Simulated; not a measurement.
# YbSe4: one candidate of a structure search, part 2 of 3

The task: take a trial cell of YbSe4 to zero force and stress.

DFT PBE, scalar-relativistic, plane waves, PAW.

**3. Final relaxation**

Contents of input.yaml:

```yaml
crystal:
  lattice:
    - [5.17598836, 0.0, 0.0]
    - [0.0, 5.17598836, 0.0]
    - [0.0, 0.0, 5.17598836]
  atoms:
    - { symbol: Yb, position: [0.5, 0.5, 0.5] }
    - { symbol: Se, position: [0.0, 0.0, 0.0] }
    - { symbol: Se, position: [0.5, 0.5, 0.0] }
    - { symbol: Se, position: [0.5, 0.0, 0.5] }
    - { symbol: Se, position: [0.0, 0.5, 0.5] }
basis:
  ecutwfc: 420
kpoints:
  mp_grid: { grid: [8, 8, 8] }
hamiltonian:
  xc: pbe
scf:
  occupations: { method: gaussian, width: 0.1 }
output:
  forces: true
  stress: true
  eigenvalues: true
relax:
  adjacent_minimum: "off"
  f_tol: 0.01
  max_steps: 80
  cell: { stress_tol: 0.05 }
```

On the command line:

```sh
dft run input.yaml --threads 1 --pin off --max-ram 2048MiB --backend cpu --events-out ev --progress --plain --runs-dir out
```

The log of the run:

```text
Warning: RAYON_NUM_THREADS=1 ignored (pool sized by the plan → 1); use --threads N
Engine: dft, x86_64-unknown-linux-gnu
Pseudopotentials: kind: paw
Pseudopotential: Yb, paw, valence charge 24, recommended cutoff 420 eV (normal), Yb.paw
Pseudopotential: Se, paw, valence charge 16, recommended cutoff 420 eV (normal), Se.paw
Functional definition: PBE
  parameter kappa = 0.804
  parameter beta = 0.06672455060314922
  exchange = pbe_x(kappa = kappa, mu = beta*pi^2/3)
  correlation = pbe_c(beta = beta)
Crystal: 5 atoms, lattice volume = 138.669 Å³
Basis set: ecut = 420 eV, 2721 PW (Γ), exchange–correlation on 72×72×72 points (8 copies of the dense FFT grid, shifted against one another)
Bands: 53, of which v1, the nominal top of the filled ones, is band 44 counted from 1 (43 counted from 0)
Symmetry: 48 space group operations
Space group: Pm-3m (ITA 221), of the structure as read, at distance tolerance 5.2e-5 Å
k-points: 35 of 512
Non-local potential: Yb, projectors of the file, l = 0: 3, l = 1: 2, l = 2: 2, l = 3: 3
Non-local potential: Se, projectors of the file, l = 0: 2, l = 1: 2, l = 2: 3, l = 3: 1
PAW form: soft (Blöchl's): semilocal exchange-correlation on the pseudo side does not see the compensation charge
PAW one-centre angular grid: Yb, 590 points (default); XC on 64 Gauss nodes
PAW one-centre angular grid: Se, 590 points (default); XC on 64 Gauss nodes
Initial density: superposition of atomic densities (neutral atoms: chi_scale 0, normalization atom), corrected by the library's trained network
Initial wavefunctions: pseudopotential atomic-orbital guess
Functional: x = pbe(κ = 0.804, μ = 0.2195149727645171), c = pbe(β = 0.06672455060314922)
SCF iter   1: F=—  HF=-35670.428960 eV  |F-HF|=—  |Δ(HF+E_count)|=         —  Δρ=6.50e-3  dr2=4.46e-2  ethr=1.77e-3  ⟨swp⟩=6.5  Hψ=6284  notcnv=0  defer=23
preconditioner: auto → LDOS  [metal: Δε(μ)=0.010 eV  Ē_g=7.788 eV  σ=0.100 eV  W_gap=0.05  n_scr=32 (ndim 8)  ℏωp=19.9 eV  f_vac=0.046  D(μ)=9.42/eV (n_scr^D=92)  β→1.0]
SCF iter   2: F=—  HF=-35670.433041 eV  |F-HF|=—  |Δ(HF+E_count)|=   4.08e-3  Δρ=1.11e-2  dr2=2.15e-1  ethr=5.07e-5  ⟨swp⟩=2.0  Hψ=3688  notcnv=0  defer=32
SCF iter   3: F=—  HF=-35670.424770 eV  |F-HF|=—  |Δ(HF+E_count)|=   8.27e-3  Δρ=3.76e-3  dr2=2.70e-2  ethr=5.07e-5  ⟨swp⟩=1.1  Hψ=1782  notcnv=0  defer=32
SCF iter   4: F=—  HF=-35670.424382 eV  |F-HF|=—  |Δ(HF+E_count)|=   3.88e-4  Δρ=3.15e-3  dr2=1.70e-2  ethr=3.06e-5  ⟨swp⟩=1.0  Hψ=1775  notcnv=0  defer=32
SCF iter   5: F=—  HF=-35670.423774 eV  |F-HF|=—  |Δ(HF+E_count)|=   6.08e-4  Δρ=1.48e-3  dr2=4.00e-3  ethr=1.93e-5  ⟨swp⟩=1.0  Hψ=1775  notcnv=0  defer=32
SCF iter   6: F=—  HF=-35670.423738 eV  |F-HF|=—  |Δ(HF+E_count)|=   3.56e-5  Δρ=8.87e-4  dr2=1.35e-3  ethr=4.54e-6  ⟨swp⟩=1.0  Hψ=1775  notcnv=0  defer=32
SCF iter   7: F=—  HF=-35670.423698 eV  |F-HF|=—  |Δ(HF+E_count)|=   4.02e-5  Δρ=1.22e-4  dr2=2.91e-5  ethr=1.53e-6  ⟨swp⟩=1.0  Hψ=1775  notcnv=0  defer=32
SCF iter   8: F=—  HF=-35670.423570 eV  |F-HF|=—  |Δ(HF+E_count)|=   1.28e-4  Δρ=5.47e-5  dr2=5.85e-6  ethr=3.31e-8  ⟨swp⟩=1.6  Hψ=1894  notcnv=0  defer=32
SCF iter   9: F=—  HF=-35670.423570 eV  |F-HF|=—  |Δ(HF+E_count)|=   1.37e-7  Δρ=2.69e-5  dr2=1.29e-6  ethr=6.65e-9  ⟨swp⟩=1.8  Hψ=1903  notcnv=0  defer=32
SCF iter  10: F=—  HF=-35670.423570 eV  |F-HF|=—  |Δ(HF+E_count)|=   8.46e-8  Δρ=3.08e-5  dr2=1.40e-6  ethr=1.47e-9  ⟨swp⟩=2.0  Hψ=2194  notcnv=0  defer=32
SCF iter  11: F=-35670.423570 eV  HF=-35670.423570 eV  |F-HF|=5.84e-8  |Δ(HF+E_count)|=   2.55e-8  Δρ=6.12e-6  dr2=7.13e-8  ethr=1.14e-10  ⟨swp⟩=9.5  Hψ=9706  notcnv=0
SCF 1 converged in 11 iterations: F = -35670.423570 eV  dr2 = 7.13e-8
relax step   1: F+E_penalty+E_count = -35670.42357034 eV  Δ(F+E_penalty+E_count) = +0.000e0 eV  max|allowed force component| = 7.173e-29 eV/Å  Δτ_max = 0.0000 Å  P = +3.960 GPa  Ω = 138.669 Å³  (11 SCF iters, dr2 threshold 1.00e-7 eV, accepted)
Crystal: 5 atoms, lattice volume = 151.500 Å³
Basis set: ecut = 420 eV, 2945 PW (Γ), exchange–correlation on 72×72×72 points (8 copies of the dense FFT grid, shifted against one another)
Initial density: handed on by an earlier stage of this run
Initial wavefunctions: those handed on with the density
iter 1 solved again at ethr=3.66e-4 eV; its pass at ethr=3.10e-3 eV (dr2=3.22e-1 eV) is discarded
SCF iter   1: F=—  HF=-35670.618401 eV  |F-HF|=—  |Δ(HF+E_count)|=         —  Δρ=1.32e-2  dr2=3.14e-1  ethr=3.66e-4  ⟨swp⟩=2.4  Hψ=11119  notcnv=0
preconditioner: auto → LDOS  [metal: Δε(μ)=0.018 eV  Ē_g=7.585 eV  σ=0.100 eV  W_gap=0.10  n_scr=32 (ndim 8)  ℏωp=19.1 eV  f_vac=0.068  D(μ)=9.82/eV (n_scr^D=92)  β→1.0]
SCF iter   2: F=—  HF=-35670.690254 eV  |F-HF|=—  |Δ(HF+E_count)|=   7.19e-2  Δρ=5.69e-2  dr2=5.26e0  ethr=3.57e-4  ⟨swp⟩=3.9  Hψ=4428  notcnv=0  defer=9  recentre
SCF iter   3: F=—  HF=-35670.583297 eV  |F-HF|=—  |Δ(HF+E_count)|=   1.07e-1  Δρ=6.47e-3  dr2=9.46e-2  ethr=3.57e-4  ⟨swp⟩=3.0  Hψ=3990  notcnv=0  defer=50
SCF iter   4: F=—  HF=-35670.584163 eV  |F-HF|=—  |Δ(HF+E_count)|=   8.66e-4  Δρ=1.33e-2  dr2=2.85e-1  ethr=1.07e-4  ⟨swp⟩=1.1  Hψ=1823  notcnv=0  defer=50  recentre
SCF iter   5: F=—  HF=-35670.572074 eV  |F-HF|=—  |Δ(HF+E_count)|=   1.21e-2  Δρ=3.30e-3  dr2=1.94e-2  ethr=1.07e-4  ⟨swp⟩=2.0  Hψ=2122  notcnv=0  defer=50
SCF iter   6: F=—  HF=-35670.572866 eV  |F-HF|=—  |Δ(HF+E_count)|=   7.92e-4  Δρ=4.47e-3  dr2=3.73e-2  ethr=2.21e-5  ⟨swp⟩=1.6  Hψ=2053  notcnv=0  defer=50
SCF iter   7: F=—  HF=-35670.571835 eV  |F-HF|=—  |Δ(HF+E_count)|=   1.03e-3  Δρ=1.72e-3  dr2=5.43e-3  ethr=2.21e-5  ⟨swp⟩=1.0  Hψ=1787  notcnv=0  defer=50
SCF iter   8: F=—  HF=-35670.571956 eV  |F-HF|=—  |Δ(HF+E_count)|=   1.22e-4  Δρ=2.23e-3  dr2=8.56e-3  ethr=6.17e-6  ⟨swp⟩=1.6  Hψ=2140  notcnv=0  defer=47
SCF iter   9: F=—  HF=-35670.571663 eV  |F-HF|=—  |Δ(HF+E_count)|=   2.93e-4  Δρ=1.99e-4  dr2=1.32e-4  ethr=6.17e-6  ⟨swp⟩=1.4  Hψ=1809  notcnv=0  defer=47
SCF iter  10: F=—  HF=-35670.571396 eV  |F-HF|=—  |Δ(HF+E_count)|=   2.67e-4  Δρ=2.48e-4  dr2=1.02e-4  ethr=1.50e-7  ⟨swp⟩=2.0  Hψ=2992  notcnv=0  defer=43
SCF iter  11: F=—  HF=-35670.571393 eV  |F-HF|=—  |Δ(HF+E_count)|=   3.10e-6  Δρ=9.71e-5  dr2=1.57e-5  ethr=1.16e-7  ⟨swp⟩=1.0  Hψ=1798  notcnv=0  defer=43
SCF iter  12: F=-35670.571392 eV  HF=-35670.571392 eV  |F-HF|=6.93e-7  |Δ(HF+E_count)|=   4.85e-7  Δρ=1.13e-5  dr2=2.77e-7  ethr=5.68e-10  ⟨swp⟩=12.3  Hψ=12135  notcnv=0
SCF 2 converged in 12 iterations: F = -35670.571392 eV  dr2 = 2.77e-7
relax step   2: F+E_penalty+E_count = -35670.57139160 eV  Δ(F+E_penalty+E_count) = -1.478e-1 eV  max|allowed force component| = 2.038e-29 eV/Å  Δτ_max = 0.0000 Å  P = +0.057 GPa  Ω = 151.500 Å³  energy of the carried Pulay correction = -6.082e-4 eV  (12 SCF iters, dr2 threshold 5.00e-7 eV, accepted)
Crystal: 5 atoms, lattice volume = 151.703 Å³
iter 1 solved again at ethr=1.19e-7 eV; its pass at ethr=3.10e-3 eV (dr2=1.05e-4 eV) is discarded
SCF iter   1: F=—  HF=-35670.571700 eV  |F-HF|=—  |Δ(HF+E_count)|=         —  Δρ=2.04e-4  dr2=6.84e-5  ethr=1.19e-7  ⟨swp⟩=3.0  Hψ=8857  notcnv=0
preconditioner: auto → LDOS  [metal: Δε(μ)=0.006 eV  Ē_g=7.518 eV  σ=0.100 eV  W_gap=0.03  n_scr=32 (ndim 8)  ℏωp=19.1 eV  f_vac=0.058  D(μ)=10.70/eV (n_scr^D=122)  β→1.0]
SCF iter   2: F=—  HF=-35670.571459 eV  |F-HF|=—  |Δ(HF+E_count)|=   2.41e-4  Δρ=7.32e-4  dr2=8.67e-4  ethr=7.77e-8  ⟨swp⟩=3.0  Hψ=3826  notcnv=0
SCF iter   3: F=—  HF=-35670.571426 eV  |F-HF|=—  |Δ(HF+E_count)|=   3.28e-5  Δρ=8.19e-5  dr2=7.68e-6  ethr=7.77e-8  ⟨swp⟩=2.0  Hψ=2786  notcnv=0
SCF iter   4: F=—  HF=-35670.571425 eV  |F-HF|=—  |Δ(HF+E_count)|=   1.08e-6  Δρ=1.08e-4  dr2=1.83e-5  ethr=8.72e-9  ⟨swp⟩=2.5  Hψ=3451  notcnv=0
SCF iter   5: F=—  HF=-35670.571424 eV  |F-HF|=—  |Δ(HF+E_count)|=   3.02e-7  Δρ=8.02e-5  dr2=1.09e-5  ethr=8.72e-9  ⟨swp⟩=1.1  Hψ=1857  notcnv=0
SCF iter   6: F=—  HF=-35670.571424 eV  |F-HF|=—  |Δ(HF+E_count)|=   3.11e-7  Δρ=3.23e-5  dr2=1.78e-6  ethr=8.72e-9  ⟨swp⟩=1.2  Hψ=1862  notcnv=0
SCF iter   7: F=—  HF=-35670.571424 eV  |F-HF|=—  |Δ(HF+E_count)|=   7.03e-8  Δρ=2.67e-6  dr2=1.35e-8  ethr=2.02e-9  ⟨swp⟩=1.5  Hψ=2013  notcnv=0
SCF iter   8: F=—  HF=-35670.571424 eV  |F-HF|=—  |Δ(HF+E_count)|=   4.88e-9  Δρ=1.07e-5  dr2=1.97e-7  ethr=9.08e-12  ⟨swp⟩=6.8  Hψ=9345  notcnv=0
SCF iter   9: F=-35670.571424 eV  HF=-35670.571424 eV  |F-HF|=5.94e-9  |Δ(HF+E_count)|=   6.49e-9  Δρ=1.47e-6  dr2=4.28e-9  ethr=9.08e-12  ⟨swp⟩=4.4  Hψ=7918  notcnv=0
SCF 3 converged in 9 iterations: F = -35670.571424 eV  dr2 = 4.28e-9
relax step   3: F+E_penalty+E_count = -35670.57142410 eV  Δ(F+E_penalty+E_count) = -3.250e-5 eV  max|allowed force component| = 1.297e-29 eV/Å  Δτ_max = 0.0000 Å  P = +0.008 GPa  Ω = 151.703 Å³  energy of the carried Pulay correction = -6.174e-4 eV  (9 SCF iters, dr2 threshold 7.99e-9 eV, accepted)
Initial wavefunctions: pseudopotential atomic-orbital guess (no wavefunctions were taken with the density)
iter 1 solved again at ethr=2.24e-7 eV; its pass at ethr=3.10e-3 eV (dr2=1.97e-4 eV) is discarded
SCF iter   1: F=—  HF=-35670.545664 eV  |F-HF|=—  |Δ(HF+E_count)|=         —  Δρ=8.99e-4  dr2=5.19e-5  ethr=2.24e-7  ⟨swp⟩=3.6  Hψ=11858  notcnv=0
preconditioner: auto → LDOS  [metal: Δε(μ)=0.019 eV  Ē_g=7.526 eV  σ=0.100 eV  W_gap=0.11  n_scr=32 (ndim 8)  ℏωp=19.1 eV  f_vac=0.058  D(μ)=10.71/eV (n_scr^D=122)  β→1.0]
SCF iter   2: F=—  HF=-35670.571917 eV  |F-HF|=—  |Δ(HF+E_count)|=   2.63e-2  Δρ=3.59e-4  dr2=2.13e-4  ethr=5.90e-8  ⟨swp⟩=2.1  Hψ=2597  notcnv=0
SCF iter   3: F=—  HF=-35670.571913 eV  |F-HF|=—  |Δ(HF+E_count)|=   3.92e-6  Δρ=3.84e-5  dr2=4.03e-6  ethr=5.90e-8  ⟨swp⟩=2.0  Hψ=2000  notcnv=0
SCF iter   4: F=—  HF=-35670.571919 eV  |F-HF|=—  |Δ(HF+E_count)|=   5.41e-6  Δρ=2.77e-4  dr2=1.33e-4  ethr=4.58e-9  ⟨swp⟩=2.0  Hψ=3037  notcnv=0
SCF iter   5: F=—  HF=-35670.571916 eV  |F-HF|=—  |Δ(HF+E_count)|=   2.99e-6  Δρ=1.34e-4  dr2=2.98e-5  ethr=4.58e-9  ⟨swp⟩=2.0  Hψ=2250  notcnv=0
SCF iter   6: F=—  HF=-35670.571915 eV  |F-HF|=—  |Δ(HF+E_count)|=   1.09e-6  Δρ=3.19e-6  dr2=2.60e-8  ethr=4.58e-9  ⟨swp⟩=2.0  Hψ=2147  notcnv=0
SCF iter   7: F=—  HF=-35670.571915 eV  |F-HF|=—  |Δ(HF+E_count)|=   4.32e-8  Δρ=7.98e-6  dr2=1.10e-7  ethr=2.95e-11  ⟨swp⟩=2.2  Hψ=3429  notcnv=0
SCF iter   8: F=—  HF=-35670.571915 eV  |F-HF|=—  |Δ(HF+E_count)|=  1.24e-10  Δρ=8.17e-6  dr2=1.20e-7  ethr=2.95e-11  ⟨swp⟩=1.0  Hψ=1855  notcnv=0
SCF iter   9: F=—  HF=-35670.571915 eV  |F-HF|=—  |Δ(HF+E_count)|=   3.12e-9  Δρ=2.39e-6  dr2=1.05e-8  ethr=2.95e-11  ⟨swp⟩=1.0  Hψ=1855  notcnv=0
SCF iter  10: F=—  HF=-35670.571915 eV  |F-HF|=—  |Δ(HF+E_count)|=  5.38e-10  Δρ=1.51e-6  dr2=3.49e-9  ethr=1.20e-11  ⟨swp⟩=1.4  Hψ=1886  notcnv=0
SCF iter  11: F=-35670.571915 eV  HF=-35670.571915 eV  |F-HF|=4.37e-11  |Δ(HF+E_count)|=  2.04e-10  Δρ=1.03e-7  dr2=1.33e-11  ethr=1.00e-12  ⟨swp⟩=4.5  Hψ=8757  notcnv=0
SCF 4 converged in 11 iterations: F = -35670.571915 eV  dr2 = 1.33e-11
relax step   4: F+E_penalty+E_count = -35670.57191475 eV  Δ(F+E_penalty+E_count) = -4.907e-4 eV  max|allowed force component| = 5.167e-30 eV/Å  Δτ_max = 0.0000 Å  P = +0.005 GPa  Ω = 151.703 Å³  stress off target by 5.11e-3 GPa  SCF on the basis re-selected at this cell (its energy is not comparable with the rows above)  (11 SCF iters)
basis re-selected at this cell: Δ(F+E_penalty+E_count) = -4.907e-4 eV, ΔP = -0.003 GPa vs the last step (what re-selecting the basis moved, of the pressure what is left beyond the Pulay correction that the steps carried, after the strain that the cell walked since its last selection, with what the two solves' SCF thresholds leave and, on support functions, any second-order correction that the steps lacked; it is no measure of the basis error at this ecutwfc). This SCF's stress stands 5.11e-3 GPa from its target on what of the cell is left free (relax.cell.stress_tol is 5.00e-2 GPa) and its largest allowed force component is 5.17e-30 eV/Å (relax.f_tol is 1.00e-2 eV/Å): within both
SCF converged after 11 iterations
Free energy (F): -35670.571915 eV
Harris-Foulkes:  -35670.571915 eV  (|F-HF|=4.37e-11)
Internal energy: -35670.518360 eV  (E = F + TS)
E sigma→0 (E₀):  -35670.545138 eV
Entropy (-TS):   -0.053554 eV (-10.711 meV/atom)
Fermi energy:    5.982569 eV
--- Per-component energies (eV) ---
  E_band       = -1733.945364
  E_kinetic    = 834.123808
  E_local      = -17685.069276  (includes V_loc(G=0)·N_el)
  E_nonlocal   = -1859.814797
  E_hartree    = 8279.129896
  E_xc         = -580.134306
  E_vxc        = -595.735145  (∫ρ·V_xc dr)
  E_paw        = -14984.745811  (= ΣΔE_a)
  E_vpaw       = 1014.292883  (= ΣTr[D̂ρ^β])
  E_aug_tail   = -0.002430  (compensation charges beyond the density's cutoff)
  E_ewald      = -9674.005445
  E_smearing   = -0.053554  (= −TS)
  E_closure    = 0.000000  (closes the sum)
  Σ components = -35670.571915   (vs F -35670.571915, Δ=0.00e0)
--- Forces (eV/Å), atoms counted from 1 ---
  atom   1  Yb     0.00000000     0.00000000    -0.00000000
  atom   2  Se     0.00000000    -0.00000000     0.00000000
  atom   3  Se    -0.00000000     0.00000000     0.00000000
  atom   4  Se    -0.00000000    -0.00000000     0.00000000
  atom   5  Se     0.00000000     0.00000000     0.00000000
  max |Σ_I F_I| component: 5.72e-30 eV/Å
--- Stress (GPa, compression-positive) ---
        0.005115       0.000000      -0.000000
        0.000000       0.005115       0.000000
       -0.000000       0.000000       0.005115
  P = ⅓ Tr σ = 0.0051 GPa (0.051 kbar)
--- Band table (eV; the first three rows and the last of 35) ---
  k-point 0: bands = ["-45.0127", "-41.4433", "-41.4433", "-41.4431", "-41.4431", "-41.4431", "-41.1495", "-41.1495", "-41.1491", "-41.1491", "-41.1491", "-41.1491", "-41.0457", "-41.0457", "-41.0457", "-41.0447", "-41.0447", "-41.0447", "-41.0198", "-41.0198", "-41.0175", "-17.2657", "-17.2657", "-17.2657", "-6.6764", "-5.6912", "-5.6912", "-5.3036", "3.3306", "3.3306", "3.3306", "4.8485", "4.8485", "4.8485", "5.0176", "5.0176", "5.0176", "5.4707", "5.8063", "5.8063", "5.8063", "5.8227", "5.8227", "5.8227", "6.9305", "6.9305", "6.9305", "9.2609", "9.2609", "9.2609", "11.6014", "11.8667", "11.8667"]
  k-point 1: bands = ["-45.0126", "-41.4433", "-41.4433", "-41.4431", "-41.4431", "-41.4431", "-41.1495", "-41.1495", "-41.1491", "-41.1491", "-41.1491", "-41.1491", "-41.0457", "-41.0457", "-41.0457", "-41.0448", "-41.0448", "-41.0447", "-41.0198", "-41.0198", "-41.0176", "-17.2692", "-17.2656", "-17.2656", "-6.6303", "-5.6897", "-5.6856", "-5.3139", "3.3400", "3.3769", "3.3769", "4.7555", "4.8286", "4.8286", "4.9926", "4.9966", "4.9966", "5.4705", "5.6776", "5.7085", "5.7085", "5.7971", "5.8262", "5.8262", "6.6378", "6.8432", "6.8432", "9.2805", "9.5642", "9.5642", "11.7543", "11.9526", "12.1206"]
  k-point 2: bands = ["-45.0124", "-41.4433", "-41.4433", "-41.4431", "-41.4431", "-41.4431", "-41.1495", "-41.1494", "-41.1491", "-41.1491", "-41.1491", "-41.1491", "-41.0457", "-41.0456", "-41.0456", "-41.0449", "-41.0449", "-41.0447", "-41.0200", "-41.0198", "-41.0179", "-17.2775", "-17.2653", "-17.2653", "-6.5072", "-5.7057", "-5.6860", "-5.3133", "3.3092", "3.5146", "3.5146", "4.5300", "4.6863", "4.6863", "4.9289", "4.9745", "4.9745", "5.4700", "5.4777", "5.5327", "5.5327", "5.7448", "5.8705", "5.8705", "6.0933", "6.6435", "6.6435", "9.3293", "10.2952", "10.2952", "11.8150", "12.0111", "12.6022"]
  k-point 34: bands = ["-45.0108", "-41.4433", "-41.4433", "-41.4431", "-41.4431", "-41.4431", "-41.1494", "-41.1494", "-41.1494", "-41.1492", "-41.1490", "-41.1490", "-41.0453", "-41.0453", "-41.0453", "-41.0451", "-41.0451", "-41.0451", "-41.0202", "-41.0202", "-41.0202", "-17.2874", "-17.2874", "-17.2874", "-5.5712", "-5.5712", "-5.5712", "-5.4955", "1.7388", "2.7096", "2.7096", "2.7096", "3.7945", "3.7945", "5.3541", "5.3541", "5.3541", "5.3960", "5.3960", "5.3960", "5.4672", "6.2954", "6.2954", "6.2954", "6.4296", "6.4296", "6.4296", "12.5477", "12.5477", "12.5477", "12.7734", "12.8120", "12.8120"]
--- Relaxed structure (3 steps of the walk, 3 accepted, 1 SCFs on fresh bases) ---
  F+E_penalty+E_count = -35670.57191475 eV   max|allowed force component| = 5.167e-30 eV/Å   (the final SCF, on the basis selected at the relaxed cell)
  cell:  # Å, volume = 151.7031 Å³
    - [5.33332632432242, 4.49383653690355e-34, -5.1358131850326295e-34]
    - [4.49383653690355e-34, 5.33332632432242, 4.012354050806742e-36]
    - [-1.0271626370065259e-33, 4.012354050806742e-36, 5.33332632432242]
  atoms:
    - { symbol: Yb, position: [0.5, 0.5, 0.5] }
    - { symbol: Se, position: [-7.937905308626195e-35, 1.5930073641784933e-35, 1.240297704473512e-35] }
    - { symbol: Se, position: [0.5, 0.5, -2.4805954089477e-35] }
    - { symbol: Se, position: [0.5, -1.83719097475133e-35, 0.5] }
    - { symbol: Se, position: [-7.937905308630424e-35, 0.5, 0.5] }
```

It took 77 s on 1 thread of Intel Xeon Platinum 8488C (Sapphire Rapids), shared host; peak memory 0.59 GiB.

Relaxation path:

| step | energy from step 1 (eV/cell) | largest force component (eV/Å) | pressure (GPa) | volume (Å³) |
| --- | --- | --- | --- | --- |
| 1 | 0.0000 | 0.0000 | 3.96 | 138.67 |
| 2 | -0.1478 | 0.0000 | 0.06 | 151.50 |
| 3 | -0.1479 | 0.0000 | 0.01 | 151.70 |
| 4 | -0.1483 | 0.0000 | 0.01 | 151.70 |

Step 1 is the start. Step 4 repeats the geometry before it on a plane-wave basis chosen anew for that cell, so its energy need not be comparable with the rows above.

|  | before | after | change |
| --- | --- | --- | --- |
| a (Å) | 5.176 | 5.333 | +3.0 % |
| b (Å) | 5.176 | 5.333 | +3.0 % |
| c (Å) | 5.176 | 5.333 | +3.0 % |
| volume (Å³/atom) | 27.73 | 30.34 | +9.4 % |
| shortest distance (Å) | 2.588 | 2.667 | +3.0 % |
| space group (0.01 Å) | Pm-3m | Pm-3m | same |

The run keeps the 48 symmetry operations of the start, so it could not have lowered the symmetry.

[end of part 2 of 3]
